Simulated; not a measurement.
# The zirconium atom (triplet): from Hartree-Fock to the top rungs, def2-SVPD

How much of the correlation energy of the zirconium atom (triplet) does each wave-function method recover here?

Computed with an electronic-structure code, Gaussian basis. Level: def2-SVPD, core rule «outside noble gas», up to 4 orbitals frozen.

To be run: UHF; CCSD(T) on ROHF; CCSD(T) on UHF; CISD; CCSDT(Q) on ROHF; CCSDT(Q) on UHF; CASSCF and MRCISD+Q, 4 electrons in 6 orbitals; CASSCF and MRCISD+Q(relaxed), 4 electrons in 6 orbitals; CASSCF and NEVPT4(SD), 4 electrons in 6 orbitals; CASSCF and NEVPT2, 4 electrons in 6 orbitals.

## Step 1: The atom

A free atom, in its lowest state of this spin that the program finds. No spin-orbit coupling is included. Elements past krypton take def2 core potentials.

1 atom, charge 0, spin multiplicity 3.

In the tables R marks a restricted open-shell determinant and U an unrestricted one; 'valence' is the active space of 4 electrons in 6 orbitals; energies count from the table's Hartree-Fock row.

## Step 2: UHF

File in.yaml:

```yaml
crystal:
  periodic: [false, false, false]
  atoms:
    - {symbol: Zr, position_ang: [0.000000, 0.000000, 0.000000]}
basis:
  gaussian: {orbitals: def2-SVPD}
magnetization: {spin_polarized: true, initial_magnetization: 2}
hamiltonian: {xc: hf}
output: {orbitals: {seedname: orbitals}}
```

The run is started by

```sh
> dft run in.yaml --threads 1 --pin off --events-out ev --progress --plain --max-ram 2393MiB
```

Output:

```text
Functional definition: HF
  name "HF"
  cite "Fock, Z. Phys. 61, 126 (1930) doi:10.1007/BF01340294"
  parent pbe
  exchange = exact_x
  correlation = 0
221 factors; integrals over basis functions are off by at most 1.5e-4 eV
mean field evaluation 1: about -1262.6001 eV, gradient 6.9e0 eV
mean field evaluation 2: about -1262.6002 eV, gradient 6.9e0 eV
mean field evaluation 4: about -1263.3755 eV, gradient 9.5e-1 eV
mean field evaluation 8: about -1263.4477 eV, gradient 3.0e-1 eV
mean field evaluation 16: about -1263.4715 eV, gradient 2.8e-5 eV
mean field evaluation 32: about -1263.4687 eV, gradient 5.6e-2 eV
mean field evaluation 64: about -1263.4708 eV, gradient 1.0e-1 eV
mean field evaluation 96: about -1263.0731 eV, gradient 6.2e-1 eV
mean field evaluation 128: about -1263.4691 eV, gradient 1.3e-1 eV
mean field evaluation 160: about -1263.4952 eV, gradient 2.6e-1 eV
mean field evaluation 192: about -1263.0622 eV, gradient 7.6e-1 eV
mean field evaluation 224: about -1263.4625 eV, gradient 2.6e-1 eV
mean field evaluation 256: about -1263.2747 eV, gradient 2.9e-1 eV
mean field evaluation 288: about -1263.1314 eV, gradient 8.5e-1 eV
mean field evaluation 320: about -1262.4030 eV, gradient 9.9e-2 eV
mean field evaluation 352: about -1262.2219 eV, gradient 2.9e-1 eV
mean field evaluation 384: about -1263.3272 eV, gradient 4.8e-1 eV
mean field evaluation 416: about -1263.4715 eV, gradient 7.6e-4 eV
mean field -1263.47153485 eV, -46.4317224941 hartree, gradient 6.0e-6 eV, S^2 2.014713; 4 other end points of the search recorded, 0 dependent functions left out
reference -1263.47153485 eV, -46.4317224941 hartree; 7, 5 occupied and 27, 29 virtual orbitals, 221 factors
Total energy: -1263.47153485 eV, -46.4317224941 hartree
```

Run time: 1.3 s. Hardware: 1 thread of Intel Xeon 6975P-C, shared host.

From the report: ⟨S²⟩ of the determinant 2.015 (pure triplet: 2.00).

## Step 3: CCSD(T) on ROHF

File in.yaml:

```yaml
crystal:
  periodic: [false, false, false]
  atoms:
    - {symbol: Zr, position_ang: [0.000000, 0.000000, 0.000000]}
basis:
  gaussian: {orbitals: def2-SVPD}
magnetization: {spin_polarized: false, initial_magnetization: 2}
correlation: {method: ccsd_t, electrons: outside_noble_gas}
```

Same command.

Output (excerpt; [...] marks lines left out):

```text
Functional definition: HF
  name "HF"
  cite "Fock, Z. Phys. 61, 126 (1930) doi:10.1007/BF01340294"
  parent pbe
[...]
221 factors; integrals over basis functions are off by at most 1.5e-4 eV
[...]
mean field -1263.35401419 eV, -46.4274036893 hartree, gradient 5.6e-6 eV, S^2 2.000000; 23 other end points of the search recorded, 0 dependent functions left out
[...]
determinant -1263.35401419 eV, -46.4274036893 hartree, with singles and doubles -1264.76413158 eV, -46.4792245475 hartree
determinant -1263.14125901 eV, -46.4195850806 hartree, with singles and doubles -1264.65702371 eV, -46.4752884061 hartree
determinant -1262.53249137 eV, -46.3972132825 hartree, with singles and doubles -1264.23352817 eV, -46.4597252321 hartree
determinant -1261.52303475 eV, -46.3601164360 hartree, with singles and doubles -1262.76009619 eV, -46.4055776055 hartree
[...]
determinant -1260.05281820 eV, -46.3060869746 hartree, with singles and doubles -1261.43529987 eV, -46.3568922386 hartree
determinant -1263.35401419 eV, -46.4274036893 hartree, with singles and doubles -1264.76550891 eV, -46.4792751637 hartree
determinant -1263.14125901 eV, -46.4195850806 hartree, with singles and doubles -1264.67527390 eV, -46.4759590881 hartree
determinant -1262.53249137 eV, -46.3972132825 hartree, with singles and doubles -1264.30867648 eV, -46.4624868815 hartree
4 core orbitals not correlated: weight in the atoms' cores, before any rotation towards them, 1.000 or more for the frozen orbitals, at most 0.000 for the correlated occupied ones
reference -1263.35401419 eV, -46.4274036893 hartree; 3, 1 occupied and 27, 29 virtual orbitals, 221 factors
second order -1.02816108 eV of doubles, -0.01082294 eV of singles
cycle   1  -1.41149576 eV  change   -1.0e-6 eV  update   1.5e-6
perturbative correction -0.05454863 eV, -0.0020046253 hartree
Total energy: -1264.82005859 eV, -46.4812798272 hartree
```

Run time: 1.7 s. Hardware: 1 thread of Intel Xeon 6975P-C, shared host.

From the report: correlation -1.4660 eV; T1 0.023; largest double amplitude 0.09.

## Step 4: CCSD(T) on UHF

File in.yaml:

```yaml
crystal:
  periodic: [false, false, false]
  atoms:
    - {symbol: Zr, position_ang: [0.000000, 0.000000, 0.000000]}
basis:
  gaussian: {orbitals: def2-SVPD}
magnetization: {spin_polarized: true, initial_magnetization: 2}
correlation: {method: ccsd_t, electrons: outside_noble_gas}
```

The command is unchanged.

Output (excerpt; [...] marks lines left out):

```text
Functional definition: HF
  name "HF"
  cite "Fock, Z. Phys. 61, 126 (1930) doi:10.1007/BF01340294"
  parent pbe
[...]
221 factors; integrals over basis functions are off by at most 1.5e-4 eV
[...]
mean field -1263.47153485 eV, -46.4317224941 hartree, gradient 2.7e-6 eV, S^2 2.014713; 30 other end points of the search recorded, 0 dependent functions left out
determinant -1263.47153485 eV, -46.4317224941 hartree, with singles and doubles -1264.84687316 eV, -46.4822652444 hartree
determinant -1263.27968740 eV, -46.4246722303 hartree, with singles and doubles -1264.72883023 eV, -46.4779272469 hartree
determinant -1262.90580735 eV, -46.4109323917 hartree, with singles and doubles -1264.28554534 eV, -46.4616368275 hartree
determinant -1262.40185365 eV, -46.3924124349 hartree, with singles and doubles -1263.55556238 eV, -46.4348104488 hartree
[...]
determinant -1260.72153733 eV, -46.3306619490 hartree, with singles and doubles -1262.04468846 eV, -46.3792868564 hartree
determinant -1260.41698757 eV, -46.3194699518 hartree, with singles and doubles -1261.32752720 eV, -46.3529316659 hartree
determinant -1263.47153485 eV, -46.4317224941 hartree, with singles and doubles -1264.84830462 eV, -46.4823178497 hartree
determinant -1263.27968740 eV, -46.4246722303 hartree, with singles and doubles -1264.74241687 eV, -46.4784265468 hartree
4 core orbitals not correlated: weight in the atoms' cores, before any rotation towards them, 0.999 or more for the frozen orbitals, at most 0.000 for the correlated occupied ones
reference -1263.47153485 eV, -46.4317224941 hartree; 3, 1 occupied and 27, 29 virtual orbitals, 221 factors
second order -1.00074599 eV of doubles, -0.00000000 eV of singles
cycle   1  -1.37677110 eV  change   -1.3e-6 eV  update   1.5e-6
perturbative correction -0.05194372 eV, -0.0019088967 hartree
Total energy: -1264.90024968 eV, -46.4842267955 hartree
```

Wall time 2 s (1 thread of Intel Xeon 6975P-C, shared host).

From the report: ⟨S²⟩ of the determinant 2.015 (pure triplet: 2.00); correlation -1.4287 eV; T1 0.024; largest double amplitude 0.09.

## Step 5: CISD

File in.yaml:

```yaml
crystal:
  periodic: [false, false, false]
  atoms:
    - {symbol: Zr, position_ang: [0.000000, 0.000000, 0.000000]}
basis:
  gaussian: {orbitals: def2-SVPD}
magnetization: {spin_polarized: false, initial_magnetization: 2}
correlation: {active_space: {ras: {orbitals: [1, 2, 27], electrons: 4, max_holes: 2, max_particles: 2}, fixed_orbitals: true}}
```

Same command.

Output (excerpt; [...] marks lines left out):

```text
Functional definition: HF
  name "HF"
  cite "Fock, Z. Phys. 61, 126 (1930) doi:10.1007/BF01340294"
  parent pbe
[...]
221 factors; integrals over basis functions are off by at most 1.5e-4 eV
[...]
mean field -1263.35401419 eV, -46.4274036893 hartree, gradient 5.6e-6 eV, S^2 2.000000; 11 other end points of the search recorded, 0 dependent functions left out
reference -1263.35401419 eV, -46.4274036893 hartree; 7, 5 occupied and 27, 29 virtual orbitals, 221 factors
state -1264.75371828 eV, -46.4788418660 hartree
Total energy: -1264.75371828 eV, -46.4788418660 hartree
```

Wall time 0.81 s (1 thread of Intel Xeon 6975P-C, shared host).

From the report: 1,224 determinants.

## Step 6: CCSDT(Q) on ROHF

File in.yaml:

```yaml
crystal:
  periodic: [false, false, false]
  atoms:
    - {symbol: Zr, position_ang: [0.000000, 0.000000, 0.000000]}
basis:
  gaussian: {orbitals: def2-SVPD}
magnetization: {spin_polarized: false, initial_magnetization: 2}
correlation: {method: ccsdt_q, electrons: outside_noble_gas}
```

Same command.

Output (excerpt; [...] marks lines left out):

```text
Functional definition: HF
  name "HF"
  cite "Fock, Z. Phys. 61, 126 (1930) doi:10.1007/BF01340294"
  parent pbe
[...]
300 factors; integrals over basis functions are off by at most 3.1e-8 eV
[...]
mean field -1263.35401539 eV, -46.4274037336 hartree, gradient 1.9e-6 eV, S^2 2.000000; 23 other end points of the search recorded, 0 dependent functions left out
[...]
determinant -1263.35401539 eV, -46.4274037336 hartree, with singles and doubles -1264.76414906 eV, -46.4792251901 hartree
determinant -1263.14126001 eV, -46.4195851176 hartree, with singles and doubles -1264.65704086 eV, -46.4752890363 hartree
determinant -1262.53249188 eV, -46.3972133013 hartree, with singles and doubles -1264.23354840 eV, -46.4597259755 hartree
determinant -1261.52303669 eV, -46.3601165072 hartree, with singles and doubles -1262.76011001 eV, -46.4055781133 hartree
[...]
determinant -1260.05282491 eV, -46.3060872210 hartree, with singles and doubles -1261.43532839 eV, -46.3568932868 hartree
determinant -1263.35401539 eV, -46.4274037336 hartree, with singles and doubles -1264.76552231 eV, -46.4792756560 hartree
determinant -1263.14126001 eV, -46.4195851176 hartree, with singles and doubles -1264.67528865 eV, -46.4759596301 hartree
determinant -1262.53249188 eV, -46.3972133013 hartree, with singles and doubles -1264.30868337 eV, -46.4624871348 hartree
4 core orbitals not correlated: weight in the atoms' cores, before any rotation towards them, 1.000 or more for the frozen orbitals, at most 0.000 for the correlated occupied ones
reference -1263.35401539 eV, -46.4274037336 hartree; 3, 1 occupied and 27, 29 virtual orbitals, 300 factors
second order -1.02818742 eV of doubles, -0.01082300 eV of singles
cycle   1  -1.26886192 eV  change   -2.3e-1 eV  update   7.2e-2
[...]
cycle   5  -1.49784327 eV  change   -1.2e-8 eV  update   4.6e-7
perturbative correction -0.00182748 eV, -0.0000671587 hartree
Total energy: -1264.85368615 eV, -46.4825156173 hartree
```

It took 5.5 s on 1 thread of Intel Xeon 6975P-C, shared host.

From the report: correlation -1.4997 eV; T1 0.024; largest double amplitude 0.09.

(Part 1 of 2 ends here.)
